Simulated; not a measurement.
# An interface of Hf on Mg, part 3 of 4

This session takes Mg and sets out to find the bulk's equilibrium cell, relax bulk Hf, strain Hf to the base's plane, then build the interface, and read its line-up and energy.

DFT PBEsol, scalar-relativistic, plane waves, PAW. The steps go on from the part before.

## (8) The film's bulk on the base's lattice

The (001) plane of Hf is fitted to the (001) plane of Mg, a strain of +0.9 % along x and +0.9 % along y; the third vector and the atoms relax.

Contents of input.yaml:

```yaml
crystal:
  lattice:
    - [3.1881999938, 0.0, 0.0]
    - [-1.5940999969, 2.761062187, 0.0]
    - [0.0, 0.0, 4.9437457228]
  atoms:
    - { symbol: Hf, position: [0.3333333333, 0.6666666667, 0.25] }
    - { symbol: Hf, position: [0.6666666667, 0.3333333333, 0.75] }
basis:
  ecutwfc: 420
kpoints:
  mp_grid: { grid: [12, 12, 7] }
hamiltonian:
  xc: pbesol
scf:
  occupations: { method: gaussian, width: 0.1 }
output:
  forces: true
  stress: true
  eigenvalues: true
relax:
  adjacent_minimum: "off"
  f_tol: 0.01
  max_steps: 50
  cell: { fix: [a, b, gamma], stress_tol: 0.1 }
```

Output:

```text
Warning: RAYON_NUM_THREADS=1 ignored (pool sized by the plan → 1); use --threads N
Engine: dft, aarch64-unknown-linux-gnu
Pseudopotentials: kind: paw
Pseudopotential: Hf, paw, valence charge 26, recommended cutoff 420 eV (normal), Hf.paw
Functional definition: PBEsol
  exchange = pbesol_x
  correlation = pbesol_c
Crystal: 2 atoms, lattice volume = 43.519 Å³
Basis set: ecut = 420 eV, 857 PW (Γ), exchange–correlation on 48×48×72 points (8 copies of the dense FFT grid, shifted against one another)
Bands: 32, of which v1, the nominal top of the filled ones, is band 26 counted from 1 (25 counted from 0)
Symmetry: 24 space group operations
Space group: P63/mmc (ITA 194), of the structure as read, at distance tolerance 3.5e-5 Å
k-points: 76 of 1008
Non-local potential: Hf, projectors of the file, l = 0: 3, l = 1: 2, l = 2: 2, l = 3: 3
PAW form: soft (Blöchl's): semilocal exchange-correlation on the pseudo side does not see the compensation charge
PAW frozen core: Hf, regenerated for the run's functional, and the local potential with it (the file was generated under x = pbe(κ = 0.804, μ = 0.2195149727645171), c = pbe(β = 0.06672455060314922))
PAW one-centre angular grid: Hf, 590 points (default); XC on 64 Gauss nodes
Initial density: superposition of atomic densities (neutral atoms: chi_scale 0, normalization atom), corrected by the library's trained network
Initial wavefunctions: pseudopotential atomic-orbital guess
Functional: x = pbesol(κ = 0.804, μ = 0.12345679012345678), c = pbesol(β = 0.046)
SCF iter   1: F=—  HF=-31196.047811 eV  |F-HF|=—  |Δ(HF+E_count)|=         —  Δρ=3.14e-3  dr2=2.04e-3  ethr=1.77e-3  ⟨swp⟩=4.6  Hψ=8034  notcnv=0
preconditioner: auto → Kerker (q_TF=auto, 2.810 Å⁻¹)  [metal: Δε(μ)=0.035 eV  Ē_g=17.529 eV  σ=0.100 eV  W_gap=0.20  n_scr=22 (ndim 8)  ℏωp=39.0 eV  f_vac=0.000  D(μ)=1.55/eV (n_scr^D=8)]
SCF iter   2: F=—  HF=-31196.048213 eV  |F-HF|=—  |Δ(HF+E_count)|=   4.03e-4  Δρ=1.84e-3  dr2=6.47e-4  ethr=3.93e-6  ⟨swp⟩=2.0  Hψ=4575  notcnv=0
SCF iter   3: F=—  HF=-31196.048395 eV  |F-HF|=—  |Δ(HF+E_count)|=   1.82e-4  Δρ=7.15e-4  dr2=1.66e-4  ethr=1.25e-6  ⟨swp⟩=2.0  Hψ=3460  notcnv=0
SCF iter   4: F=—  HF=-31196.048350 eV  |F-HF|=—  |Δ(HF+E_count)|=   4.56e-5  Δρ=1.72e-4  dr2=8.38e-6  ethr=3.18e-7  ⟨swp⟩=2.0  Hψ=4248  notcnv=0
SCF iter   5: F=—  HF=-31196.048355 eV  |F-HF|=—  |Δ(HF+E_count)|=   5.25e-6  Δρ=3.56e-5  dr2=2.84e-7  ethr=1.61e-8  ⟨swp⟩=2.1  Hψ=4325  notcnv=0
SCF iter   6: F=-31196.048355 eV  HF=-31196.048355 eV  |F-HF|=2.26e-10  |Δ(HF+E_count)|=   7.32e-8  Δρ=7.32e-6  dr2=1.61e-8  ethr=1.92e-10  ⟨swp⟩=7.7  Hψ=11296  notcnv=0
SCF 1 converged in 6 iterations: F = -31196.048355 eV  dr2 = 1.61e-8
relax step   1: F+E_penalty+E_count = -31196.04835484 eV  Δ(F+E_penalty+E_count) = +0.000e0 eV  max|allowed force component| = 1.480e-16 eV/Å  Δτ_max = 0.0000 Å  P = -0.653 GPa  Ω = 43.519 Å³  fix = [a, b, gamma]  reactions: a -1.507, b -1.507 GPa  (6 SCF iters, dr2 threshold 1.00e-7 eV, accepted)
Crystal: 2 atoms, lattice volume = 43.935 Å³
Initial density: handed on by an earlier stage of this run
Initial wavefunctions: those handed on with the density
iter 1 solved again at ethr=2.21e-8 eV; its pass at ethr=3.10e-3 eV (dr2=1.15e-5 eV) is discarded
SCF iter   1: F=—  HF=-31196.048424 eV  |F-HF|=—  |Δ(HF+E_count)|=         —  Δρ=3.98e-4  dr2=2.75e-5  ethr=2.21e-8  ⟨swp⟩=3.0  Hψ=13267  notcnv=0
eigensolver tolerance schedule calibrated: the retry pair's looser diagonalisation under-reported the residual by θ = 0.58 (0.11/decade); ethr = c·dr2/N_el runs at the constant in force after the calibration composes with the one it found (an armed cap, an earlier calibration), c = 7.8e-2
preconditioner: auto → Kerker (q_TF=auto, 2.806 Å⁻¹)  [metal: Δε(μ)=0.023 eV  Ē_g=17.556 eV  σ=0.100 eV  W_gap=0.13  n_scr=22 (ndim 8)  ℏωp=38.8 eV  f_vac=0.000  D(μ)=1.59/eV (n_scr^D=10)]
SCF iter   2: F=—  HF=-31196.048423 eV  |F-HF|=—  |Δ(HF+E_count)|=   1.43e-6  Δρ=2.09e-4  dr2=9.03e-6  ethr=2.21e-8  ⟨swp⟩=2.0  Hψ=4403  notcnv=0
SCF iter   3: F=—  HF=-31196.048423 eV  |F-HF|=—  |Δ(HF+E_count)|=   3.94e-7  Δρ=8.93e-5  dr2=2.43e-6  ethr=1.36e-8  ⟨swp⟩=2.0  Hψ=4144  notcnv=0
SCF iter   4: F=—  HF=-31196.048423 eV  |F-HF|=—  |Δ(HF+E_count)|=   4.43e-7  Δρ=3.43e-5  dr2=4.10e-7  ethr=3.65e-9  ⟨swp⟩=2.0  Hψ=4403  notcnv=0
SCF iter   5: F=-31196.048422 eV  HF=-31196.048422 eV  |F-HF|=1.56e-8  |Δ(HF+E_count)|=   1.81e-7  Δρ=5.39e-6  dr2=1.47e-8  ethr=3.01e-10  ⟨swp⟩=4.5  Hψ=9125  notcnv=0
SCF 2 converged in 5 iterations: F = -31196.048422 eV  dr2 = 1.47e-8
relax step   2: F+E_penalty+E_count = -31196.04842242 eV  Δ(F+E_penalty+E_count) = -6.757e-5 eV  max|allowed force component| = 3.146e-16 eV/Å  Δτ_max = 0.0000 Å  P = -1.735 GPa  Ω = 43.935 Å³  energy of the carried Pulay correction = -1.113e-4 eV  fix = [a, b, gamma]  reactions: a -2.156, b -2.156 GPa  (5 SCF iters, dr2 threshold 2.00e-7 eV, accepted)
Crystal: 2 atoms, lattice volume = 43.744 Å³
iter 1 solved again at ethr=5.14e-9 eV; its pass at ethr=3.10e-3 eV (dr2=2.67e-6 eV) is discarded
SCF iter   1: F=—  HF=-31196.049018 eV  |F-HF|=—  |Δ(HF+E_count)|=         —  Δρ=1.84e-4  dr2=5.69e-6  ethr=5.14e-9  ⟨swp⟩=3.1  Hψ=13037  notcnv=0
preconditioner: auto → Kerker (q_TF=auto, 2.808 Å⁻¹)  [metal: Δε(μ)=0.033 eV  Ē_g=17.551 eV  σ=0.100 eV  W_gap=0.19  n_scr=22 (ndim 8)  ℏωp=38.9 eV  f_vac=0.000  D(μ)=1.58/eV (n_scr^D=10)]
SCF iter   2: F=—  HF=-31196.049019 eV  |F-HF|=—  |Δ(HF+E_count)|=   2.86e-7  Δρ=9.72e-5  dr2=1.89e-6  ethr=5.14e-9  ⟨swp⟩=2.0  Hψ=4402  notcnv=0
SCF iter   3: F=—  HF=-31196.049019 eV  |F-HF|=—  |Δ(HF+E_count)|=   1.12e-7  Δρ=4.26e-5  dr2=5.28e-7  ethr=3.64e-9  ⟨swp⟩=2.0  Hψ=3514  notcnv=0
SCF iter   4: F=-31196.049019 eV  HF=-31196.049019 eV  |F-HF|=6.24e-8  |Δ(HF+E_count)|=   7.61e-8  Δρ=1.62e-5  dr2=8.70e-8  ethr=3.85e-10  ⟨swp⟩=5.4  Hψ=10270  notcnv=0
SCF 3 converged in 4 iterations: F = -31196.049019 eV  dr2 = 8.70e-8
relax step   3: F+E_penalty+E_count = -31196.04901861 eV  Δ(F+E_penalty+E_count) = -5.962e-4 eV  max|allowed force component| = 2.961e-16 eV/Å  Δτ_max = 0.0000 Å  P = -1.247 GPa  Ω = 43.744 Å³  energy of the carried Pulay correction = -6.039e-5 eV  fix = [a, b, gamma]  reactions: a -1.861, b -1.861 GPa  (4 SCF iters, dr2 threshold 2.00e-7 eV, accepted)
Initial wavefunctions: pseudopotential atomic-orbital guess (no wavefunctions were taken with the density)
iter 1 solved again at ethr=3.22e-9 eV; its pass at ethr=3.10e-3 eV (dr2=1.68e-6 eV) is discarded
SCF iter   1: F=—  HF=-31196.049080 eV  |F-HF|=—  |Δ(HF+E_count)|=         —  Δρ=1.71e-5  dr2=8.81e-8  ethr=3.22e-9  ⟨swp⟩=4.1  Hψ=16948  notcnv=0
preconditioner: auto → Kerker (q_TF=auto, 2.808 Å⁻¹)  [metal: Δε(μ)=0.033 eV  Ē_g=17.554 eV  σ=0.100 eV  W_gap=0.19  n_scr=22 (ndim 8)  ℏωp=38.9 eV  f_vac=0.000  D(μ)=1.58/eV (n_scr^D=10)]
SCF iter   2: F=—  HF=-31196.049082 eV  |F-HF|=—  |Δ(HF+E_count)|=   1.22e-6  Δρ=1.22e-5  dr2=5.24e-8  ethr=1.69e-10  ⟨swp⟩=2.1  Hψ=3649  notcnv=0
SCF iter   3: F=—  HF=-31196.049082 eV  |F-HF|=—  |Δ(HF+E_count)|=   1.43e-8  Δρ=4.72e-6  dr2=1.04e-8  ethr=1.01e-10  ⟨swp⟩=2.0  Hψ=4388  notcnv=0
SCF iter   4: F=—  HF=-31196.049082 eV  |F-HF|=—  |Δ(HF+E_count)|=   4.13e-9  Δρ=1.54e-6  dr2=1.10e-9  ethr=2.00e-11  ⟨swp⟩=2.0  Hψ=4403  notcnv=0
SCF iter   5: F=-31196.049082 eV  HF=-31196.049082 eV  |F-HF|=4.37e-11  |Δ(HF+E_count)|=  5.09e-11  Δρ=3.26e-7  dr2=6.34e-11  ethr=1.00e-12  ⟨swp⟩=4.1  Hψ=11723  notcnv=0
SCF 4 converged in 5 iterations: F = -31196.049082 eV  dr2 = 6.34e-11
relax step   4: F+E_penalty+E_count = -31196.04908169 eV  Δ(F+E_penalty+E_count) = -6.308e-5 eV  max|allowed force component| = 2.683e-16 eV/Å  Δτ_max = 0.0000 Å  P = -1.246 GPa  Ω = 43.744 Å³  fix = [a, b, gamma]  reactions: a -1.861, b -1.861 GPa  stress off target by 1.65e-2 GPa on what of the cell is left free  SCF on the basis re-selected at this cell (its energy is not comparable with the rows above)  (5 SCF iters)
basis re-selected at this cell: Δ(F+E_penalty+E_count) = -6.308e-5 eV, ΔP = +0.000 GPa vs the last step (what re-selecting the basis moved, of the pressure what is left beyond the Pulay correction that the steps carried, after the strain that the cell walked since its last selection, with what the two solves' SCF thresholds leave and, on support functions, any second-order correction that the steps lacked; it is no measure of the basis error at this ecutwfc). This SCF's stress stands 1.65e-2 GPa from its target on what of the cell is left free (relax.cell.stress_tol is 1.00e-1 GPa) and its largest allowed force component is 2.68e-16 eV/Å (relax.f_tol is 1.00e-2 eV/Å): within both
SCF converged after 5 iterations
Free energy (F): -31196.049082 eV
Harris-Foulkes:  -31196.049082 eV  (|F-HF|=4.37e-11)
Internal energy: -31196.041194 eV  (E = F + TS)
E sigma→0 (E₀):  -31196.045138 eV
Entropy (-TS):   -0.007888 eV (-3.944 meV/atom)
Fermi energy:    20.250035 eV
--- Per-component energies (eV) ---
  E_band       = 93.186886
  E_kinetic    = 850.347589
  E_local      = -10037.350810  (includes V_loc(G=0)·N_el)
  E_nonlocal   = -2477.248280
  E_hartree    = 4726.543991
  E_xc         = -595.970038
  E_vxc        = -532.516489  (∫ρ·V_xc dr)
  E_paw        = -13615.067965  (= ΣΔE_a)
  E_vpaw       = 2836.866752  (= ΣTr[D̂ρ^β])
  E_aug_tail   = -0.000003  (compensation charges beyond the density's cutoff)
  E_ewald      = -10049.797860
  E_core_change = 2.502183  (= ΣΔE_core)
  E_smearing   = -0.007888  (= −TS)
  E_closure    = -0.000000  (closes the sum)
  Σ components = -31196.049082   (vs F -31196.049082, Δ=0.00e0)
--- Forces (eV/Å), atoms counted from 1 ---
  atom   1  Hf    -0.00000000    -0.00000000     0.00000000
  atom   2  Hf     0.00000000     0.00000000     0.00000000
  max |Σ_I F_I| component: 3.70e-17 eV/Å
--- Stress (GPa, compression-positive) ---
       -1.861340      -0.000000       0.000000
        0.000000      -1.861340       0.000000
        0.000000       0.000000      -0.016469
  P = ⅓ Tr σ = -1.2464 GPa (-12.464 kbar)
--- Band table (eV; the first three rows and the last of 76) ---
  k-point 0: bands = ["-41.5913", "-41.5069", "-10.7956", "-9.9939", "-9.9939", "-9.8440", "-9.8440", "-9.8238", "8.4370", "8.4747", "8.4747", "8.4749", "8.4749", "8.4765", "8.4846", "8.4884", "8.4884", "8.4980", "8.5167", "8.5167", "8.5610", "8.5653", "12.7829", "16.4836", "21.1176", "21.3650", "21.3650", "21.8377", "22.2516", "22.2516", "22.7774", "22.7774"]
  k-point 1: bands = ["-41.5872", "-41.5111", "-10.7508", "-9.9865", "-9.9865", "-9.8757", "-9.8515", "-9.8515", "8.4377", "8.4628", "8.4628", "8.4787", "8.4790", "8.4816", "8.4816", "8.4898", "8.4898", "8.5002", "8.5210", "8.5210", "8.5612", "8.5651", "12.9803", "16.3988", "20.8229", "21.2424", "21.2424", "21.6635", "22.0789", "22.0789", "23.1162", "23.1162"]
  k-point 2: bands = ["-41.5755", "-41.5229", "-10.6236", "-10.0187", "-9.9659", "-9.9659", "-9.8724", "-9.8724", "8.4406", "8.4557", "8.4557", "8.4675", "8.4696", "8.4696", "8.4852", "8.5012", "8.5051", "8.5051", "8.5259", "8.5259", "8.5618", "8.5645", "13.5433", "16.0405", "20.3689", "21.1039", "21.1039", "21.2130", "21.7051", "21.7051", "23.8688", "23.8688"]
  k-point 75: bands = ["-41.5069", "-41.5069", "-10.5657", "-10.5657", "-10.3618", "-10.2902", "-9.9793", "-9.9793", "8.4650", "8.4729", "8.4729", "8.4762", "8.4849", "8.4849", "8.4896", "8.4962", "8.4962", "8.4991", "8.5001", "8.5001", "8.5429", "8.5429", "18.4116", "18.4116", "18.6348", "18.7944", "20.0950", "20.0950", "22.5761", "23.1839", "25.3523", "25.3523"]
--- Relaxed structure (3 steps of the walk, 3 accepted, 1 SCFs on fresh bases) ---
  F+E_penalty+E_count = -31196.04908169 eV   max|allowed force component| = 2.683e-16 eV/Å   (the final SCF, on the basis selected at the relaxed cell)
  cell:  # Å, volume = 43.7440 Å³
    - [3.188199993813747, -1.5152370300391943e-98, 0.0]
    - [-1.5940999969068734, 2.761062186988095, 0.0]
    - [0.0, 0.0, 4.969312560637722]
  atoms:
    - { symbol: Hf, position: [0.3333333333333333, 0.6666666666666666, 0.24999999999999997] }
    - { symbol: Hf, position: [0.6666666666666665, 0.3333333333333333, 0.75] }
```

Run time: 16 s. Hardware: 1 thread of an Arm CPU, shared host; peak memory 0.38 GiB.

Relaxation path:

```
step  E - E(step 1) (eV/cell)  largest force component (eV/Å)  pressure (GPa)  volume (Å³)
   1                   0.0000                          0.0000           -0.65        43.52
   2                  -0.0001                          0.0000           -1.74        43.93
   3                  -0.0007                          0.0000           -1.25        43.74
   4                  -0.0007                          0.0000           -1.25        43.74
```

Step 1 is the start. Step 4 repeats the geometry before it on a plane-wave basis chosen anew for that cell, so its energy need not be comparable with the rows above.

|  | before | after | change |
| --- | --- | --- | --- |
| a (Å) | 3.188 | 3.188 | 0.0 % |
| b (Å) | 3.188 | 3.188 | 0.0 % |
| c (Å) | 4.944 | 4.969 | +0.5 % |
| volume (Å³/atom) | 21.76 | 21.87 | +0.5 % |
| shortest distance (Å) | 3.082 | 3.092 | +0.3 % |
| space group (0.01 Å) | P6_3/mmc | P6_3/mmc | same |

Forces and stress were held to the start's 24 operations: a distortion of lower symmetry was not tested.

The pressure that remains comes from the held plane.

## (9) Single point of the strained film

input.yaml: that of step 8 with these lines changed.

```diff
@@ -4,3 +4,3 @@
     - [-1.5940999969, 2.761062187, 0.0]
-    - [0.0, 0.0, 4.9437457228]
+    - [0.0, 0.0, 4.9693125606]
   atoms:
@@ -20,6 +20 @@
   eigenvalues: true
-relax:
-  adjacent_minimum: "off"
-  f_tol: 0.01
-  max_steps: 50
-  cell: { fix: [a, b, gamma], stress_tol: 0.1 }
```

Output, cut to the lines that bear on the results:

```text
[...]
SCF converged after 6 iterations
Free energy (F): -31196.049082 eV
[...]
E sigma→0 (E₀):  -31196.045138 eV
Entropy (-TS):   -0.007888 eV (-3.944 meV/atom)
Fermi energy:    20.250004 eV
[...]
--- Forces (eV/Å), atoms counted from 1 ---
  atom   1  Hf     0.00000000    -0.00000000     0.00000000
  atom   2  Hf     0.00000000     0.00000000     0.00000000
[...]
--- Stress (GPa, compression-positive) ---
       -1.861554      -0.000000       0.000000
       -0.000000      -1.861554       0.000000
        0.000000       0.000000      -0.016787
  P = ⅓ Tr σ = -1.2466 GPa (-12.466 kbar)
--- Band table (eV; the first three rows and the last of 76) ---
[...]
```

Wall time 3.6 s (1 thread of an Arm CPU, shared host); peak memory 0.36 GiB.

## (10) Building the stack

4 atoms of Hf (001) lie on 4 atoms of Mg (001), repeated as a superlattice. The planes that meet are Mg and Hf at one interface, Mg and Hf at the other. The film continues the base's lattice.

The stack as built. Layers, bottom to top:

| plane | atoms per cell | height over the lowest (Å) |
| --- | --- | --- |
| 1 | Mg | 0.00 |
| 2 | Mg | 2.55 |
| 3 | Mg | 5.11 |
| 4 | Mg | 7.66 |
| 5 | Hf | 10.18 |
| 6 | Hf | 12.67 |
| 7 | Hf | 15.15 |
| 8 | Hf | 17.64 |

[end of part 3 of 4]
